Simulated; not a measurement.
# CsPbCl3: a trial structure relaxed, part 2 of 3

Where does CsPbCl3 go from the start given, structure listed in a database for this formula (Amm2, No. 38)?

DFT PBE, scalar-relativistic, plane waves, PAW.

### 3 Relaxing cell and atoms

The input, input.yaml:

```yaml
crystal:
  lattice:
    - [5.76356648, 0.0, 0.0]
    - [0.0, 5.5591321595, 5.5671969669]
    - [0.0, -5.5591321595, 5.5671969669]
  atoms:
    - { symbol: Cs, position: [0.5, 0.99498888, 0.99498888] }
    - { symbol: Cs, position: [0.5, 0.4897937, 0.4897937] }
    - { symbol: Pb, position: [0.0, 0.49343078, 0.99215007] }
    - { symbol: Pb, position: [0.0, 0.99215007, 0.49343078] }
    - { symbol: Cl, position: [0.0, 0.6845871, 0.30188506] }
    - { symbol: Cl, position: [0.5, 0.98960809, 0.4917134] }
    - { symbol: Cl, position: [0.5, 0.4917134, 0.98960809] }
    - { symbol: Cl, position: [0.0, 0.80460917, 0.80460917] }
    - { symbol: Cl, position: [0.0, 0.18523076, 0.18523076] }
    - { symbol: Cl, position: [0.0, 0.30188506, 0.6845871] }
basis:
  ecutwfc: 420
kpoints:
  mp_grid: { grid: [6, 4, 4] }
hamiltonian:
  xc: pbe
scf:
  occupations: { method: gaussian, width: 0.02 }
output:
  forces: true
  stress: true
  eigenvalues: true
  write_density: true
  write_potential: true
  elf: true
  volumetric_format: npy
relax:
  adjacent_minimum: "off"
  f_tol: 0.01
  max_steps: 80
  cell: { stress_tol: 0.05 }
```

Command:

```console
$ dft run input.yaml --threads 1 --pin off --max-ram 2560MiB --backend cpu --events-out ev --progress --plain --runs-dir out
```

The program printed:

```text
Warning: RAYON_NUM_THREADS=1 ignored (pool sized by the plan → 1); use --threads N
Engine: dft, x86_64-unknown-linux-gnu
Pseudopotentials: kind: paw
Pseudopotential: Cs, paw, valence charge 9, recommended cutoff 420 eV (normal), Cs.paw
Pseudopotential: Pb, paw, valence charge 14, recommended cutoff 420 eV (normal), Pb.paw
Pseudopotential: Cl, paw, valence charge 7, recommended cutoff 420 eV (normal), Cl.paw
Functional definition: PBE
  parameter kappa = 0.804
  parameter beta = 0.06672455060314922
  exchange = pbe_x(kappa = kappa, mu = beta*pi^2/3)
  correlation = pbe_c(beta = beta)
Crystal: 10 atoms, lattice volume = 356.751 Å³
Basis set: ecut = 420 eV, 6987 PW (Γ), exchange–correlation on 80×108×108 points (8 copies of the dense FFT grid, shifted against one another)
Bands: 54, of which v1, the nominal top of the filled ones, is band 44 counted from 1 (43 counted from 0)
Symmetry: 4 space group operations
Space group: Amm2 (ITA 38), of the structure as read, at distance tolerance 7.1e-5 Å
k-points: 28 of 96 (time reversal used)
Non-local potential: Cs, projectors of the file, l = 0: 3, l = 1: 2, l = 2: 2, l = 3: 2
Non-local potential: Pb, projectors of the file, l = 0: 2, l = 1: 2, l = 2: 2, l = 3: 2
Non-local potential: Cl, projectors of the file, l = 0: 2, l = 1: 2, l = 2: 2
PAW form: soft (Blöchl's): semilocal exchange-correlation on the pseudo side does not see the compensation charge
PAW one-centre angular grid: Cs, 194 points (default); XC on 64 Gauss nodes
PAW one-centre angular grid: Pb, 590 points (default); XC on 64 Gauss nodes
PAW one-centre angular grid: Cl, 110 points (default); XC on 64 Gauss nodes
Initial density: superposition of atomic densities (neutral atoms: chi_scale 0, normalization atom), corrected by the library's trained network
Initial wavefunctions: pseudopotential atomic-orbital guess
Functional: x = pbe(κ = 0.804, μ = 0.2195149727645171), c = pbe(β = 0.06672455060314922)
SCF iter   1: F=—  HF=-41646.762847 eV  |F-HF|=—  |Δ(HF+E_count)|=         —  Δρ=5.63e-4  dr2=5.78e-4  ethr=1.77e-3  ⟨swp⟩=11.0  Hψ=7925  notcnv=0  defer=8
preconditioner: auto → Resta (q_TF=auto, 2.161 Å⁻¹)  ε∞=2.9  [insulator: Δε(μ)=2.270 eV  Ē_g=13.070 eV  σ=0.020 eV  W_gap=1.00  n_scr=62 (ndim 8)  ℏωp=18.0 eV  f_vac=0.086  D(μ)=0.00/eV (n_scr^D=0)  ε∞_Penn≈2.9]
SCF iter   2: F=—  HF=-41646.761492 eV  |F-HF|=—  |Δ(HF+E_count)|=   1.36e-3  Δρ=2.58e-4  dr2=1.76e-4  ethr=6.57e-7  ⟨swp⟩=3.0  Hψ=3954  notcnv=0  defer=106
SCF iter   3: F=—  HF=-41646.761602 eV  |F-HF|=—  |Δ(HF+E_count)|=   1.10e-4  Δρ=1.20e-4  dr2=3.61e-5  ethr=1.99e-7  ⟨swp⟩=2.2  Hψ=2436  notcnv=0  defer=106
SCF iter   4: F=—  HF=-41646.761703 eV  |F-HF|=—  |Δ(HF+E_count)|=   1.01e-4  Δρ=2.58e-5  dr2=2.57e-6  ethr=4.10e-8  ⟨swp⟩=2.0  Hψ=2550  notcnv=0  defer=106
SCF iter   5: F=—  HF=-41646.761705 eV  |F-HF|=—  |Δ(HF+E_count)|=   1.65e-6  Δρ=9.07e-6  dr2=4.24e-7  ethr=2.92e-9  ⟨swp⟩=2.0  Hψ=2166  notcnv=0  defer=106
SCF iter   6: F=-41646.761705 eV  HF=-41646.761705 eV  |F-HF|=9.12e-9  |Δ(HF+E_count)|=   5.62e-8  Δρ=1.59e-6  dr2=9.83e-9  ethr=1.14e-10  ⟨swp⟩=17.8  Hψ=12640  notcnv=0
SCF 1 converged in 6 iterations: F = -41646.761705 eV  dr2 = 9.83e-9
relax step   1: F+E_penalty+E_count = -41646.76170490 eV  Δ(F+E_penalty+E_count) = +0.000e0 eV  max|allowed force component| = 3.849e-2 eV/Å  Δτ_max = 0.0000 Å  P = +0.749 GPa  Ω = 356.751 Å³  (6 SCF iters, dr2 threshold 1.00e-7 eV, accepted)
Crystal: 10 atoms, lattice volume = 364.507 Å³
Basis set: ecut = 420 eV, 7107 PW (Γ), exchange–correlation on 80×108×108 points (8 copies of the dense FFT grid, shifted against one another)
Initial density: handed on by an earlier stage of this run
Initial wavefunctions: those handed on with the density
iter 1 solved again at ethr=3.28e-6 eV; its pass at ethr=3.10e-3 eV (dr2=2.88e-3 eV) is discarded
SCF iter   1: F=—  HF=-41646.786253 eV  |F-HF|=—  |Δ(HF+E_count)|=         —  Δρ=5.60e-4  dr2=2.63e-3  ethr=3.28e-6  ⟨swp⟩=3.3  Hψ=8856  notcnv=0
preconditioner: auto → Resta (q_TF=auto, 2.153 Å⁻¹)  ε∞=2.9  [insulator: Δε(μ)=2.367 eV  Ē_g=13.000 eV  σ=0.020 eV  W_gap=1.00  n_scr=62 (ndim 8)  ℏωp=17.8 eV  f_vac=0.092  D(μ)=0.00/eV (n_scr^D=0)  ε∞_Penn≈2.9]
SCF iter   2: F=—  HF=-41646.785520 eV  |F-HF|=—  |Δ(HF+E_count)|=   7.33e-4  Δρ=2.83e-4  dr2=5.80e-4  ethr=2.99e-6  ⟨swp⟩=2.3  Hψ=2047  notcnv=0
SCF iter   3: F=—  HF=-41646.785410 eV  |F-HF|=—  |Δ(HF+E_count)|=   1.10e-4  Δρ=9.55e-5  dr2=7.19e-5  ethr=6.59e-7  ⟨swp⟩=2.5  Hψ=2412  notcnv=0
SCF iter   4: F=—  HF=-41646.785411 eV  |F-HF|=—  |Δ(HF+E_count)|=   1.26e-6  Δρ=2.22e-5  dr2=2.75e-6  ethr=8.17e-8  ⟨swp⟩=2.1  Hψ=2262  notcnv=0
SCF iter   5: F=-41646.785413 eV  HF=-41646.785413 eV  |F-HF|=1.62e-7  |Δ(HF+E_count)|=   1.73e-6  Δρ=8.03e-6  dr2=3.92e-7  ethr=1.14e-9  ⟨swp⟩=14.2  Hψ=13542  notcnv=0
the search or the solves at the SCF's close seem to have found levels that the self-consistency loop had missed (the run counts 1). By its estimate they hold under 1e-12 electrons; where the run keeps them, the occupations were computed again with them
SCF 2 converged in 5 iterations: F = -41646.785413 eV  dr2 = 3.92e-7
relax step   2: F+E_penalty+E_count = -41646.78541266 eV  Δ(F+E_penalty+E_count) = -2.371e-2 eV  max|allowed force component| = 5.423e-3 eV/Å  Δτ_max = 0.0134 Å  P = +0.200 GPa  Ω = 364.507 Å³  energy of the carried Pulay correction = -2.560e-4 eV  (5 SCF iters, dr2 threshold 1.00e-6 eV, accepted)
Crystal: 10 atoms, lattice volume = 367.551 Å³
Basis set: ecut = 420 eV, 7163 PW (Γ), exchange–correlation on 80×108×108 points (8 copies of the dense FFT grid, shifted against one another)
iter 1 solved again at ethr=1.24e-6 eV; its pass at ethr=3.10e-3 eV (dr2=1.09e-3 eV) is discarded
SCF iter   1: F=—  HF=-41646.787734 eV  |F-HF|=—  |Δ(HF+E_count)|=         —  Δρ=2.48e-4  dr2=5.43e-4  ethr=1.24e-6  ⟨swp⟩=3.1  Hψ=7683  notcnv=0
preconditioner: auto → Resta (q_TF=auto, 2.150 Å⁻¹)  ε∞=2.9  [insulator: Δε(μ)=2.389 eV  Ē_g=12.974 eV  σ=0.020 eV  W_gap=1.00  n_scr=62 (ndim 8)  ℏωp=17.8 eV  f_vac=0.094  D(μ)=0.00/eV (n_scr^D=0)  ε∞_Penn≈2.9]
SCF iter   2: F=—  HF=-41646.787592 eV  |F-HF|=—  |Δ(HF+E_count)|=   1.42e-4  Δρ=1.22e-4  dr2=1.17e-4  ethr=6.17e-7  ⟨swp⟩=2.1  Hψ=2138  notcnv=0
SCF iter   3: F=—  HF=-41646.787585 eV  |F-HF|=—  |Δ(HF+E_count)|=   6.26e-6  Δρ=4.22e-5  dr2=1.58e-5  ethr=1.33e-7  ⟨swp⟩=2.4  Hψ=2364  notcnv=0
SCF iter   4: F=—  HF=-41646.787585 eV  |F-HF|=—  |Δ(HF+E_count)|=   1.03e-7  Δρ=1.17e-5  dr2=7.84e-7  ethr=1.79e-8  ⟨swp⟩=2.0  Hψ=2315  notcnv=0
SCF iter   5: F=-41646.787585 eV  HF=-41646.787585 eV  |F-HF|=4.88e-9  |Δ(HF+E_count)|=   3.36e-7  Δρ=3.92e-6  dr2=7.89e-8  ethr=1.54e-10  ⟨swp⟩=14.4  Hψ=12969  notcnv=0
SCF 3 converged in 5 iterations: F = -41646.787585 eV  dr2 = 7.89e-8
relax step   3: F+E_penalty+E_count = -41646.78758549 eV  Δ(F+E_penalty+E_count) = -2.173e-3 eV  max|allowed force component| = 7.759e-3 eV/Å  Δτ_max = 0.0070 Å  P = +0.013 GPa  Ω = 367.551 Å³  energy of the carried Pulay correction = -3.550e-4 eV  (5 SCF iters, dr2 threshold 1.36e-7 eV, accepted)
[... 12 lines left out ...]
relax step   4: F+E_penalty+E_count = -41646.78777827 eV  Δ(F+E_penalty+E_count) = -1.928e-4 eV  max|allowed force component| = 5.576e-3 eV/Å  Δτ_max = 0.0097 Å  P = -0.007 GPa  Ω = 368.026 Å³  energy of the carried Pulay correction = -3.704e-4 eV  (7 SCF iters, accepted)
[... 13 lines left out ...]
relax step   5: F+E_penalty+E_count = -41646.78792346 eV  Δ(F+E_penalty+E_count) = -1.452e-4 eV  max|allowed force component| = 2.472e-3 eV/Å  Δτ_max = 0.0173 Å  P = -0.008 GPa  Ω = 368.277 Å³  energy of the carried Pulay correction = -3.785e-4 eV  (8 SCF iters, accepted)
Initial wavefunctions: pseudopotential atomic-orbital guess (no wavefunctions were taken with the density)
iter 1 solved again at ethr=1.25e-7 eV; its pass at ethr=3.10e-3 eV (dr2=1.10e-4 eV) is discarded
SCF iter   1: F=—  HF=-41646.788237 eV  |F-HF|=—  |Δ(HF+E_count)|=         —  Δρ=2.74e-5  dr2=4.30e-7  ethr=1.25e-7  ⟨swp⟩=4.0  Hψ=12598  notcnv=0
preconditioner: auto → Resta (q_TF=auto, 2.149 Å⁻¹)  ε∞=2.9  [insulator: Δε(μ)=2.383 eV  Ē_g=12.973 eV  σ=0.020 eV  W_gap=1.00  n_scr=62 (ndim 8)  ℏωp=17.7 eV  f_vac=0.093  D(μ)=0.00/eV (n_scr^D=0)  ε∞_Penn≈2.9]
SCF iter   2: F=—  HF=-41646.788312 eV  |F-HF|=—  |Δ(HF+E_count)|=   7.51e-5  Δρ=1.34e-5  dr2=8.17e-8  ethr=4.88e-10  ⟨swp⟩=2.0  Hψ=2745  notcnv=0
SCF iter   3: F=—  HF=-41646.788323 eV  |F-HF|=—  |Δ(HF+E_count)|=   1.07e-5  Δρ=2.60e-6  dr2=3.85e-9  ethr=9.28e-11  ⟨swp⟩=2.0  Hψ=2678  notcnv=0
SCF iter   4: F=-41646.788324 eV  HF=-41646.788324 eV  |F-HF|=3.78e-10  |Δ(HF+E_count)|=   3.51e-7  Δρ=2.32e-7  dr2=8.87e-11  ethr=1.00e-12  ⟨swp⟩=9.9  Hψ=10206  notcnv=0
SCF 6 converged in 4 iterations: F = -41646.788324 eV  dr2 = 8.87e-11
relax step   6: F+E_penalty+E_count = -41646.78832351 eV  Δ(F+E_penalty+E_count) = -4.001e-4 eV  max|allowed force component| = 2.472e-3 eV/Å  Δτ_max = 0.0000 Å  P = -0.007 GPa  Ω = 368.277 Å³  stress off target by 9.74e-3 GPa  SCF on the basis re-selected at this cell (its energy is not comparable with the rows above)  (4 SCF iters)
basis re-selected at this cell: Δ(F+E_penalty+E_count) = -4.001e-4 eV, ΔP = +0.000 GPa vs the last step (what re-selecting the basis moved, of the pressure what is left beyond the Pulay correction that the steps carried, after the strain that the cell walked since its last selection, with what the two solves' SCF thresholds leave and, on support functions, any second-order correction that the steps lacked; it is no measure of the basis error at this ecutwfc). This SCF's stress stands 9.74e-3 GPa from its target on what of the cell is left free (relax.cell.stress_tol is 5.00e-2 GPa) and its largest allowed force component is 2.47e-3 eV/Å (relax.f_tol is 1.00e-2 eV/Å): within both
SCF converged after 4 iterations
Free energy (F): -41646.788324 eV
Harris-Foulkes:  -41646.788324 eV  (|F-HF|=3.78e-10)
Internal energy: -41646.788324 eV  (E = F + TS)
E sigma→0 (E₀):  -41646.788324 eV
Fermi energy:    4.194865 eV
--- Per-component energies (eV) ---
  E_band       = -504.486945
  E_kinetic    = 1821.254554
  E_local      = -5335.217644  (includes V_loc(G=0)·N_el)
  E_nonlocal   = 931.024944
  E_hartree    = 2004.708033
  E_xc         = -1434.670486
  E_vxc        = -1251.135800  (∫ρ·V_xc dr)
  E_paw        = -34893.153442  (= ΣΔE_a)
  E_vpaw       = -679.829748  (= ΣTr[D̂ρ^β])
  E_aug_tail   = 0.000637  (compensation charges beyond the density's cutoff)
  E_ewald      = -4740.734920
  E_smearing   = -0.000000  (= −TS)
  E_closure    = 0.000000  (closes the sum)
  Σ components = -41646.788324   (vs F -41646.788324, Δ=0.00e0)
--- Forces (eV/Å), atoms counted from 1 ---
  atom   1  Cs     0.00000000     0.00000000    -0.00247047
  atom   2  Cs     0.00000000     0.00000000     0.00018473
  atom   3  Pb     0.00000000     0.00046342     0.00186859
  atom   4  Pb     0.00000000    -0.00046342     0.00186859
  atom   5  Cl     0.00000000     0.00022879    -0.00150273
  atom   6  Cl     0.00000000    -0.00004336     0.00109238
  atom   7  Cl     0.00000000     0.00004336     0.00109238
  atom   8  Cl     0.00000000     0.00000000    -0.00024562
  atom   9  Cl     0.00000000     0.00000000    -0.00037087
  atom  10  Cl     0.00000000    -0.00022879    -0.00150273
  max |Σ_I F_I| component: 1.43e-5 eV/Å
--- Stress (GPa, compression-positive) ---
       -0.009735       0.000000       0.000000
        0.000000      -0.006690       0.000000
        0.000000       0.000000      -0.005205
  P = ⅓ Tr σ = -0.0072 GPa (-0.072 kbar)
--- Band table (eV; the first three rows and the last of 28) ---
  k-point 0: bands = ["-17.4809", "-17.4774", "-13.3373", "-13.3344", "-13.3076", "-13.2362", "-13.2058", "-13.2058", "-13.2049", "-13.2049", "-13.2018", "-13.1992", "-11.2505", "-10.9191", "-10.9190", "-10.8624", "-10.6475", "-10.6401", "-4.5901", "-4.3525", "-4.3522", "-4.3107", "-4.2801", "-4.2798", "-4.2785", "-3.3721", "-0.6948", "-0.6606", "-0.6605", "-0.5212", "0.4084", "0.8526", "0.8531", "0.8996", "0.8997", "0.9102", "1.1478", "1.1478", "1.1681", "1.2334", "1.2958", "1.2958", "1.3970", "2.3800", "6.0237", "6.0243", "7.1793", "8.0603", "8.1240", "8.7013", "8.8204", "8.8209", "8.9032", "8.9043"]
  k-point 1: bands = ["-17.4804", "-17.4779", "-13.3328", "-13.3210", "-13.3118", "-13.2516", "-13.2057", "-13.2057", "-13.2050", "-13.2050", "-13.2014", "-13.1997", "-11.2215", "-11.0222", "-10.8781", "-10.7782", "-10.6809", "-10.6611", "-4.4658", "-4.3490", "-4.3356", "-4.3052", "-4.2824", "-4.2740", "-4.2732", "-3.6202", "-0.6797", "-0.5590", "-0.5091", "-0.3154", "0.4524", "0.4802", "0.7878", "0.9275", "0.9421", "1.0412", "1.1189", "1.1353", "1.1455", "1.1468", "1.2052", "1.2891", "1.4726", "2.0112", "6.3782", "6.4863", "7.4602", "8.1711", "8.2421", "8.3437", "8.4429", "8.5594", "8.9763", "8.9946"]
  k-point 2: bands = ["-17.4793", "-17.4789", "-13.3222", "-13.3222", "-13.2874", "-13.2872", "-13.2054", "-13.2054", "-13.2053", "-13.2053", "-13.2006", "-13.2006", "-11.1400", "-11.1394", "-10.7799", "-10.7796", "-10.7038", "-10.7028", "-4.3498", "-4.3494", "-4.2935", "-4.2926", "-4.2705", "-4.2699", "-4.0764", "-4.0760", "-0.6307", "-0.6300", "-0.0968", "-0.0962", "0.3077", "0.3155", "0.8533", "0.8554", "0.9747", "0.9779", "1.1098", "1.1117", "1.1442", "1.1450", "1.2053", "1.2063", "1.5428", "1.5508", "7.2391", "7.2462", "7.4078", "7.4219", "8.3170", "8.3256", "8.3727", "8.3826", "8.8343", "8.8466"]
  k-point 27: bands = ["-17.4771", "-17.4767", "-13.3062", "-13.3062", "-13.2404", "-13.2404", "-13.2067", "-13.2066", "-13.2057", "-13.2056", "-13.2005", "-13.2005", "-10.9417", "-10.9415", "-10.9339", "-10.9338", "-10.8455", "-10.8455", "-4.6194", "-4.6192", "-4.3370", "-4.3369", "-4.2899", "-4.2899", "-4.2732", "-4.2728", "-0.4551", "-0.4546", "0.4208", "0.4210", "0.8328", "0.8331", "0.8772", "0.8773", "0.9542", "0.9555", "0.9775", "0.9787", "1.1605", "1.1606", "1.4115", "1.4116", "2.3580", "2.3581", "5.8242", "5.8242", "5.9369", "5.9375", "8.0528", "8.0541", "8.9573", "8.9577", "9.0169", "9.0170"]
--- Relaxed structure (5 steps of the walk, 5 accepted, 1 SCFs on fresh bases) ---
  F+E_penalty+E_count = -41646.78832351 eV   max|allowed force component| = 2.472e-3 eV/Å   (the final SCF, on the basis selected at the relaxed cell)
  cell:  # Å, volume = 368.2769 Å³
    - [5.801142483499374, 0.0, 0.0]
    - [0.0, 5.634161879272632, 5.633803415220295]
    - [0.0, -5.634161879272632, 5.633803415220295]
  atoms:
    - { symbol: Cs, position: [0.5, 0.9936896297688984, 0.9936896297688984] }
    - { symbol: Cs, position: [0.5, 0.491067293783197, 0.491067293783197] }
    - { symbol: Pb, position: [-6.265423775811236e-36, 0.492998720238925, 0.9924678200094166] }
    - { symbol: Pb, position: [-2.0884745919370787e-36, 0.9924678200094166, 0.492998720238925] }
    - { symbol: Cl, position: [-4.176949183874157e-36, 0.6844251884604444, 0.3013183530123884] }
    - { symbol: Cl, position: [0.5, 0.9927938092022872, 0.4919940217882261] }
    - { symbol: Cl, position: [0.5, 0.4919940217882261, 0.9927938092022872] }
    - { symbol: Cl, position: [1.1593362891565865e-52, 0.8020374950667527, 0.8020374950667527] }
    - { symbol: Cl, position: [1.1593362891565865e-52, 0.1852046786694635, 0.1852046786694635] }
    - { symbol: Cl, position: [4.176949183874157e-36, 0.3013183530123884, 0.6844251884604444] }
```

It took 5.2 min on 1 thread of Intel Xeon at 2.70GHz, shared host; peak memory 0.78 GiB.

Step by step:

| step | energy from step 1 (eV/cell) | largest force component (eV/Å) | pressure (GPa) | volume (Å³) |
| --- | --- | --- | --- | --- |
| 1 | 0.0000 | 0.0385 | 0.75 | 356.75 |
| 2 | -0.0237 | 0.0054 | 0.20 | 364.51 |
| 3 | -0.0259 | 0.0078 | 0.01 | 367.55 |
| 4 | -0.0261 | 0.0056 | -0.01 | 368.03 |
| 5 | -0.0262 | 0.0025 | -0.01 | 368.28 |
| 6 | -0.0266 | 0.0025 | -0.01 | 368.28 |

Step 1 is the start. Step 6 repeats the geometry before it on a plane-wave basis chosen anew for that cell, so its energy need not be comparable with the rows above.

Lengths and angles in the start's conventional setting:

|  | before | after | change |
| --- | --- | --- | --- |
| a (Å) | 5.764 | 5.801 | +0.7 % |
| b (Å) | 11.118 | 11.268 | +1.3 % |
| c (Å) | 11.134 | 11.268 | +1.2 % |
| volume (Å³/atom) | 35.68 | 36.83 | +3.2 % |
| shortest distance (Å) | 2.853 | 2.891 | +1.3 % |
| space group (0.01 Å) | Amm2 | Amm2 | same |

The run keeps the 4 symmetry operations of the start, so it could not have lowered the symmetry.

Axes a, b and c in the maps are those of this run's conventional cell (a, b, c = 5.801, 11.268, 11.268 Å).

Density in a lattice plane of the grid's cell (edges 11.27 and 11.27 Å, at 0.000 of the third edge), which holds Pb and Cl.

Values in e/Å³, 12 rows by 12 columns:
```
0.18 0.06 0.04 0.44 0.77 0.09 0.01 0.09 0.77 0.44 0.04 0.06
1.27 0.55 0.16 0.64 0.16 0.03 0.05 0.03 0.16 0.64 0.16 0.55
1.64 0.41 0.90 9.31 0.87 0.31 1.31 0.31 0.87 9.31 0.90 0.41
0.08 0.04 0.23 1.27 0.24 0.64 0.52 0.64 0.24 1.27 0.23 0.04
0.01 0.06 0.46 0.30 0.04 0.09 0.32 0.09 0.04 0.30 0.46 0.06
0.01 0.24 0.97 1.50 0.06 0.01 0.02 0.01 0.06 1.50 0.97 0.24
0.01 0.09 0.77 0.44 0.04 0.06 0.18 0.06 0.04 0.44 0.77 0.09
0.05 0.03 0.16 0.64 0.16 0.55 1.27 0.55 0.16 0.64 0.16 0.03
1.31 0.31 0.87 9.31 0.90 0.41 1.64 0.41 0.90 9.31 0.87 0.31
0.52 0.64 0.24 1.27 0.23 0.04 0.08 0.04 0.23 1.27 0.24 0.64
0.32 0.09 0.04 0.30 0.46 0.06 0.01 0.06 0.46 0.30 0.04 0.09
0.02 0.01 0.06 1.50 0.97 0.24 0.01 0.24 0.97 1.50 0.06 0.01
```
Columns run along the first of these edges and rows up along the second, over one cell in 12 and 12 even steps from the bottom left corner. Atoms in the plane (fractional): Pb at (0.25, 0.24), Pb at (0.75, 0.74), Pb at (0.25, 0.74), Pb at (0.75, 0.24), Cl at (0.19, 0.49), Cl at (0.69, 0.99), Cl at (0.00, 0.80), Cl at (0.50, 0.30), Cl at (0.00, 0.19), Cl at (0.50, 0.69), Cl at (0.31, 0.99), Cl at (0.81, 0.49).

ELF in the same plane.

Ten even steps from ' ' (0.00) to '@' (0.88):
```
--::    ::%%@@%%@@@@%%::  ::%%@@@@%%@@%%::    ::
@@%%++    ::++%%%%##--      --##%%%%++::    ++%%
@@@@%%::..::::::..      ..      ..::::::..::%%@@
::%%@@::--==--====..::**%%**::..====--==--::@@%%
@@@@##::==..  ..==..##@@@@@@##..==..  ..==::##@@
@@%%--..==--..--==::@@%%--%%@@::==--..--==..--%%
::..    ..--==--::::%%@@##@@%%::::--==--..    ..
    ..==++++--..  ..**@@@@@@**..  ..--++++==..  
  ..##@@@@@@@@##..  ..==++==..  ..##@@@@@@@@##..
  ::%%@@++==@@@@==              ==@@@@==++@@%%::
  ::%%@@@@%%@@%%::    ::--::    ::%%@@%%@@@@%%::
    --##%%%%++::    ++%%@@%%++    ::++%%%%##--  
..      ..::::::..::%%@@@@@@%%::..::::::..      
%%**::..====--==--::@@%%::%%@@::--==--====..::**
@@@@##..==..  ..==::##@@@@@@##::==..  ..==..##@@
--%%@@::==--..--==..--%%@@%%--..==--..--==::@@%%
##@@%%::::--==--..    ..::..    ..--==--::::%%@@
@@@@**..  ..--++++==..      ..==++++--..  ..**@@
++==..  ..##@@@@@@@@##..  ..##@@@@@@@@##..  ..==
        ==@@@@==++@@%%::  ::%%@@++==@@@@==      
```
Columns run along the first of these edges and rows up along the second, over one cell in 24 and 20 even steps from the bottom left corner. Atoms in the plane (fractional): Pb at (0.25, 0.24), Pb at (0.75, 0.74), Pb at (0.25, 0.74), Pb at (0.75, 0.24), Cl at (0.19, 0.49), Cl at (0.69, 0.99), Cl at (0.00, 0.80), Cl at (0.50, 0.30), Cl at (0.00, 0.19), Cl at (0.50, 0.69), Cl at (0.31, 0.99), Cl at (0.81, 0.49).

Both are smooth fields of the valence electrons: close to the nuclei they are not physical.

Maxima of ELF outside the ion cores: 0.89 in the shell around Cl, 0.8 Å from Cl.

(Continued in part 3 of 3.)
